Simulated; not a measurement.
**SnH2+ (doublet): one geometry, many settings at distance Sn1–H2 = 1.502 Å**

Aim: run SnH2+ (doublet) at one geometry under a spread of methods and options, and see what each costs and gives.

Computed with an electronic-structure code, Gaussian basis. Level: the settings change from run to run.

25 further runs of the same task are left out: 6 for a known fault of the program, 19 that didn't finish.

### Step 1. The system

The geometry derives from a PBE0/def2-TZVP stationary point (not a proven minimum). One bond is set to the value named and the two fragments are kept rigid. No spin-orbit coupling is included. Elements past krypton take def2 core potentials.

3 atoms, charge 1, spin multiplicity 2.

Atoms are counted from 1 here; the program's logs count them from 0.

Bond lengths: Sn1–H2 1.502 Å, Sn1–H3 1.655 Å. Angles: H2–Sn1–H3 180.0°.

### Step 2. CCSD(T) on UHF/def2-SVP

The input, in.yaml:

```yaml
crystal:
  periodic: [false, false, false]
  atoms:
    - {symbol: Sn, position_ang: [0.000000, 0.000000, -0.051133]}
    - {symbol: H, position_ang: [0.000000, 0.000000, -1.553133]}
    - {symbol: H, position_ang: [0.000000, 0.000000, 1.604267]}
basis:
  gaussian: {orbitals: def2-SVP}
total_charge: 1
magnetization: {spin_polarized: true, initial_magnetization: 1}
correlation: {method: ccsd_t, electrons: outside_noble_gas}
scf: {lower_state_search: light}
```

Started as:

```
$ dft run in.yaml --threads 1 --pin off --events-out ev --progress --plain --max-ram 2393MiB
```

The program printed:

```text
Functional definition: HF
  name "HF"
  cite "Fock, Z. Phys. 61, 126 (1930) doi:10.1007/BF01340294"
  parent pbe
  exchange = exact_x
  correlation = 0
444 factors; integrals over basis functions are off by at most 5.7e-4 eV
mean field evaluation 1: about -5826.7099 eV, gradient 5.4e0 eV
mean field evaluation 2: about -5826.7140 eV, gradient 5.4e0 eV
mean field evaluation 4: about -5827.0544 eV, gradient 5.9e-1 eV
mean field evaluation 8: about -5827.0645 eV, gradient 6.5e-4 eV
mean field evaluation 16: about -5827.0591 eV, gradient 7.8e-2 eV
mean field evaluation 32: about -5827.0663 eV, gradient 5.0e-1 eV
mean field evaluation 64: about -5824.9706 eV, gradient 2.0e0 eV
mean field -5827.06454855 eV, -214.1406724331 hartree, gradient 4.4e-6 eV, S^2 0.771708; 3 other end points of the search recorded, 0 dependent functions left out
determinant -5827.06454855 eV, -214.1406724331 hartree, with singles and doubles -5829.09289846 eV, -214.2152129175 hartree
determinant -5825.03013504 eV, -214.0659091156 hartree, with singles and doubles -5827.16222903 eV, -214.1442621245 hartree
9 core orbitals not correlated: weight in the atoms' cores, before any rotation towards them, 0.997 or more for the frozen orbitals, at most 0.004 for the correlated occupied ones
reference -5827.06454855 eV, -214.1406724331 hartree; 3, 2 occupied and 24, 25 virtual orbitals, 444 factors
second order -1.49919252 eV of doubles, -0.00000000 eV of singles
cycle   1  -2.01129185 eV  change   -7.2e-2 eV  update   1.2e-2
cycle   2  -2.01383398 eV  change   -2.5e-3 eV  update   3.5e-3
cycle   3  -2.01553782 eV  change   -1.7e-3 eV  update   9.6e-4
cycle   4  -2.01599968 eV  change   -4.6e-4 eV  update   2.7e-4
cycle   5  -2.01614142 eV  change   -1.4e-4 eV  update   9.6e-5
cycle   6  -2.01619816 eV  change   -5.7e-5 eV  update   3.1e-5
cycle   7  -2.01620687 eV  change   -8.7e-6 eV  update   1.1e-5
cycle   8  -2.01620528 eV  change    1.6e-6 eV  update   4.5e-6
perturbative correction -0.03307340 eV, -0.0012154249 hartree
Total energy: -5829.11382723 eV, -214.2159820355 hartree
```

It took 1.1 s on 1 thread of Intel Xeon Platinum 8488C, shared host.

From the report: ⟨S²⟩ of the determinant 0.772 (pure doublet: 0.75); correlation -2.0493 eV; T1 0.016; largest double amplitude 0.10.

### Step 3. HF/def2-SVP

Edit in.yaml of step 2 so:

```diff
@@ -9,4 +9,4 @@
 total_charge: 1
-magnetization: {spin_polarized: true, initial_magnetization: 1}
-correlation: {method: ccsd_t, electrons: outside_noble_gas}
-scf: {lower_state_search: light}
+magnetization: {spin_polarized: false, initial_magnetization: 1}
+hamiltonian: {xc: hf}
+output: {orbitals: {seedname: orbitals}}
```

The command is unchanged.

The program printed:

```text
Functional definition: HF
  name "HF"
  cite "Fock, Z. Phys. 61, 126 (1930) doi:10.1007/BF01340294"
  parent pbe
  exchange = exact_x
  correlation = 0
444 factors; integrals over basis functions are off by at most 5.7e-4 eV
mean field evaluation 1: about -5826.6979 eV, gradient 6.6e0 eV
mean field evaluation 2: about -5826.7018 eV, gradient 6.6e0 eV
mean field evaluation 4: about -5826.9501 eV, gradient 1.8e-1 eV
mean field evaluation 8: about -5826.9501 eV, gradient 2.8e-4 eV
mean field evaluation 16: about -5826.9112 eV, gradient 7.3e-1 eV
mean field evaluation 32: about -5826.9450 eV, gradient 1.7e-1 eV
mean field -5826.95014393 eV, -214.1364681407 hartree, gradient 1.2e-5 eV, S^2 0.750000; 0 other end points of the search recorded, 0 dependent functions left out
reference -5826.95014393 eV, -214.1364681407 hartree; 12, 11 occupied and 24, 25 virtual orbitals, 444 factors
Total energy: -5826.95014393 eV, -214.1364681407 hartree
```

It took 0.42 s on 1 thread of Intel Xeon Platinum 8488C, shared host.

### Step 4. CCSDT(Q) on ROHF/def2-SVP

Edit in.yaml of step 3 so:

```diff
@@ -10,3 +10,4 @@
 magnetization: {spin_polarized: false, initial_magnetization: 1}
-hamiltonian: {xc: hf}
-output: {orbitals: {seedname: orbitals}}
+correlation: {method: ccsdt_q, electrons: outside_noble_gas}
+accuracy: high
+scf: {lower_state_search: full}
```

Launched as before.

The program printed:

```text
Functional definition: HF
  name "HF"
  cite "Fock, Z. Phys. 61, 126 (1930) doi:10.1007/BF01340294"
  parent pbe
  exchange = exact_x
  correlation = 0
809 factors; integrals over basis functions are off by at most 2.6e-9 eV
mean field evaluation 1: about -5826.6773 eV, gradient 6.6e0 eV
mean field evaluation 2: about -5826.6995 eV, gradient 6.6e0 eV
mean field evaluation 4: about -5826.9504 eV, gradient 1.8e-1 eV
mean field evaluation 8: about -5826.9502 eV, gradient 4.8e-4 eV
mean field evaluation 16: about -5826.9499 eV, gradient 3.0e-1 eV
mean field evaluation 32: about -5826.9495 eV, gradient 1.0e-1 eV
mean field evaluation 64: about -5824.8267 eV, gradient 8.6e-5 eV
mean field evaluation 96: about -5824.6606 eV, gradient 5.7e0 eV
mean field evaluation 128: about -5824.8326 eV, gradient 1.8e0 eV
mean field evaluation 160: about -5824.8267 eV, gradient 6.0e-4 eV
mean field -5826.95019396 eV, -214.1364699793 hartree, gradient 1.6e-8 eV, S^2 0.750000; 8 other end points of the search recorded, 0 dependent functions left out
mean field evaluation 192: about -5827.0628 eV, gradient 3.2e-1 eV
determinant -5826.95019396 eV, -214.1364699793 hartree, with singles and doubles -5829.08398802 eV, -214.2148854647 hartree
determinant -5824.82672600 eV, -214.0584339712 hartree, with singles and doubles -5827.16688559 eV, -214.1444332499 hartree
9 core orbitals not correlated: weight in the atoms' cores, before any rotation towards them, 0.997 or more for the frozen orbitals, at most 0.004 for the correlated occupied ones
reference -5826.95019396 eV, -214.1364699793 hartree; 3, 2 occupied and 24, 25 virtual orbitals, 809 factors
second order -1.55168737 eV of doubles, -0.05143187 eV of singles
cycle   1  -1.95719232 eV  change   -3.5e-1 eV  update   5.3e-2
cycle   2  -2.15095128 eV  change   -1.9e-1 eV  update   2.3e-2
cycle   3  -2.16317559 eV  change   -1.2e-2 eV  update   6.3e-3
cycle   4  -2.16658688 eV  change   -3.4e-3 eV  update   2.5e-3
cycle   5  -2.16618283 eV  change    4.0e-4 eV  update   8.3e-4
cycle   6  -2.16614913 eV  change    3.4e-5 eV  update   2.6e-4
cycle   7  -2.16631390 eV  change   -1.6e-4 eV  update   1.2e-4
cycle   8  -2.16632589 eV  change   -1.2e-5 eV  update   6.4e-5
cycle   9  -2.16629052 eV  change    3.5e-5 eV  update   2.3e-5
cycle  10  -2.16629670 eV  change   -6.2e-6 eV  update   7.6e-6
cycle  11  -2.16629751 eV  change   -8.1e-7 eV  update   2.6e-6
cycle  12  -2.16629741 eV  change    9.3e-8 eV  update   9.3e-7
cycle  13  -2.16629679 eV  change    6.3e-7 eV  update   3.7e-7
cycle  14  -2.16629666 eV  change    1.2e-7 eV  update   1.2e-7
cycle  15  -2.16629669 eV  change   -2.5e-8 eV  update   4.7e-8
cycle  16  -2.16629666 eV  change    2.9e-8 eV  update   2.2e-8
cycle  17  -2.16629667 eV  change   -1.1e-8 eV  update   1.2e-8
cycle  18  -2.16629671 eV  change   -4.1e-8 eV  update   1.6e-8
cycle  19  -2.16629673 eV  change   -1.8e-8 eV  update   5.9e-9
cycle  20  -2.16629673 eV  change   -4.6e-9 eV  update   1.7e-9
cycle  21  -2.16629674 eV  change   -1.4e-9 eV  update  7.1e-10
cycle  22  -2.16629674 eV  change  -3.2e-10 eV  update  2.8e-10
perturbative correction -0.00082136 eV, -0.0000301845 hartree
Total energy: -5829.11731206 eV, -214.2161101005 hartree
```

It took 4 s on 1 thread of Intel Xeon Platinum 8488C, shared host.

From the report: correlation -2.1671 eV; T1 0.022; largest double amplitude 0.11.

### Step 5. CISD/def2-SVP

The input, in.yaml:

```yaml
crystal:
  periodic: [false, false, false]
  atoms:
    - {symbol: Sn, position_ang: [0.000000, 0.000000, -0.051133]}
    - {symbol: H, position_ang: [0.000000, 0.000000, -1.553133]}
    - {symbol: H, position_ang: [0.000000, 0.000000, 1.604267]}
basis:
  gaussian: {orbitals: def2-SVP, fitting: {mean_field: def2-universal-jkfit}}
total_charge: 1
magnetization: {spin_polarized: false, initial_magnetization: 1}
correlation: {active_space: {ras: {orbitals: [7, 1, 24], electrons: 15, max_holes: 2, max_particles: 2}, fixed_orbitals: true}}
accuracy: high
output: {forces: true}
```

Launched as before.

The program printed:

```text
Functional definition: HF
  name "HF"
  cite "Fock, Z. Phys. 61, 126 (1930) doi:10.1007/BF01340294"
  parent pbe
  exchange = exact_x
  correlation = 0
254 factors; integrals over basis functions are off by at most 3.2e-1 eV
mean field evaluation 1: about -5826.7018 eV, gradient 6.6e0 eV
mean field evaluation 2: about -5826.9346 eV, gradient 1.6e0 eV
mean field evaluation 4: about -5826.9486 eV, gradient 1.8e-1 eV
mean field evaluation 8: about -5826.7326 eV, gradient 3.9e0 eV
mean field evaluation 16: about -5825.7011 eV, gradient 6.3e0 eV
mean field -5826.94871478 eV, -214.1364156205 hartree, gradient 2.4e-8 eV, S^2 0.750000; 4 other end points of the search recorded, 0 dependent functions left out
reference -5826.94871478 eV, -214.1364156205 hartree; 12, 11 occupied and 24, 25 virtual orbitals, 254 factors
state -5829.71490884 eV, -214.2380713771 hartree
the calculation of the forces begins
Total energy: -5829.71490884 eV, -214.2380713771 hartree
Atom 0 at     0.000000     0.000000    -0.051133 Å, force    -0.000000     0.000000     3.525328 eV/Å
Atom 1 at     0.000000     0.000000    -1.553133 Å, force     0.000000    -0.000000    -3.533902 eV/Å
Atom 2 at     0.000000     0.000000     1.604267 Å, force    -0.000000     0.000000     0.008574 eV/Å
Dipole moment:     0.000000    -0.000000     0.017680 e Å
```

Run time: 4.9 s. Hardware: 1 thread of Intel Xeon Platinum 8488C, shared host.

From the report: 19,264 determinants.

### Step 6. CASSCF(11,6)/def2-SVP

The input, in.yaml:

```yaml
crystal:
  periodic: [false, false, false]
  atoms:
    - {symbol: Sn, position_ang: [0.000000, 0.000000, -0.051133]}
    - {symbol: H, position_ang: [0.000000, 0.000000, -1.553133]}
    - {symbol: H, position_ang: [0.000000, 0.000000, 1.604267]}
basis:
  gaussian: {orbitals: def2-SVP}
total_charge: 1
magnetization: {spin_polarized: false, initial_magnetization: 1}
correlation: {active_space: {window: {electrons: 11, orbitals: 6}}}
scf: {lower_state_search: full}
```

Launched as before.

The program printed:

```text
Functional definition: HF
  name "HF"
  cite "Fock, Z. Phys. 61, 126 (1930) doi:10.1007/BF01340294"
  parent pbe
  exchange = exact_x
  correlation = 0
444 factors; integrals over basis functions are off by at most 5.7e-4 eV
mean field evaluation 1: about -5826.6979 eV, gradient 6.6e0 eV
mean field evaluation 2: about -5826.7018 eV, gradient 6.6e0 eV
mean field evaluation 4: about -5826.9501 eV, gradient 1.8e-1 eV
mean field evaluation 8: about -5826.9501 eV, gradient 2.8e-4 eV
mean field evaluation 16: about -5826.9501 eV, gradient 4.5e-7 eV
mean field evaluation 32: about -5817.5664 eV, gradient 3.8e1 eV
mean field evaluation 64: about -5826.9449 eV, gradient 2.3e-1 eV
mean field -5826.95014393 eV, -214.1364681407 hartree, gradient 2.8e-6 eV, S^2 0.750000; 8 other end points of the search recorded, 0 dependent functions left out
reference -5826.95014393 eV, -214.1364681407 hartree; 12, 11 occupied and 24, 25 virtual orbitals, 444 factors
state -5826.95014393 eV, -214.1364681407 hartree
Total energy: -5826.95014393 eV, -214.1364681407 hartree
```

It took 0.97 s on 1 thread of Intel Xeon Platinum 8488C, shared host.

From the report: 6 determinants; active occupations 2.00, 2.00, 2.00, 2.00, 2.00, 1.00. 

(Continued in part 2 of 2.)
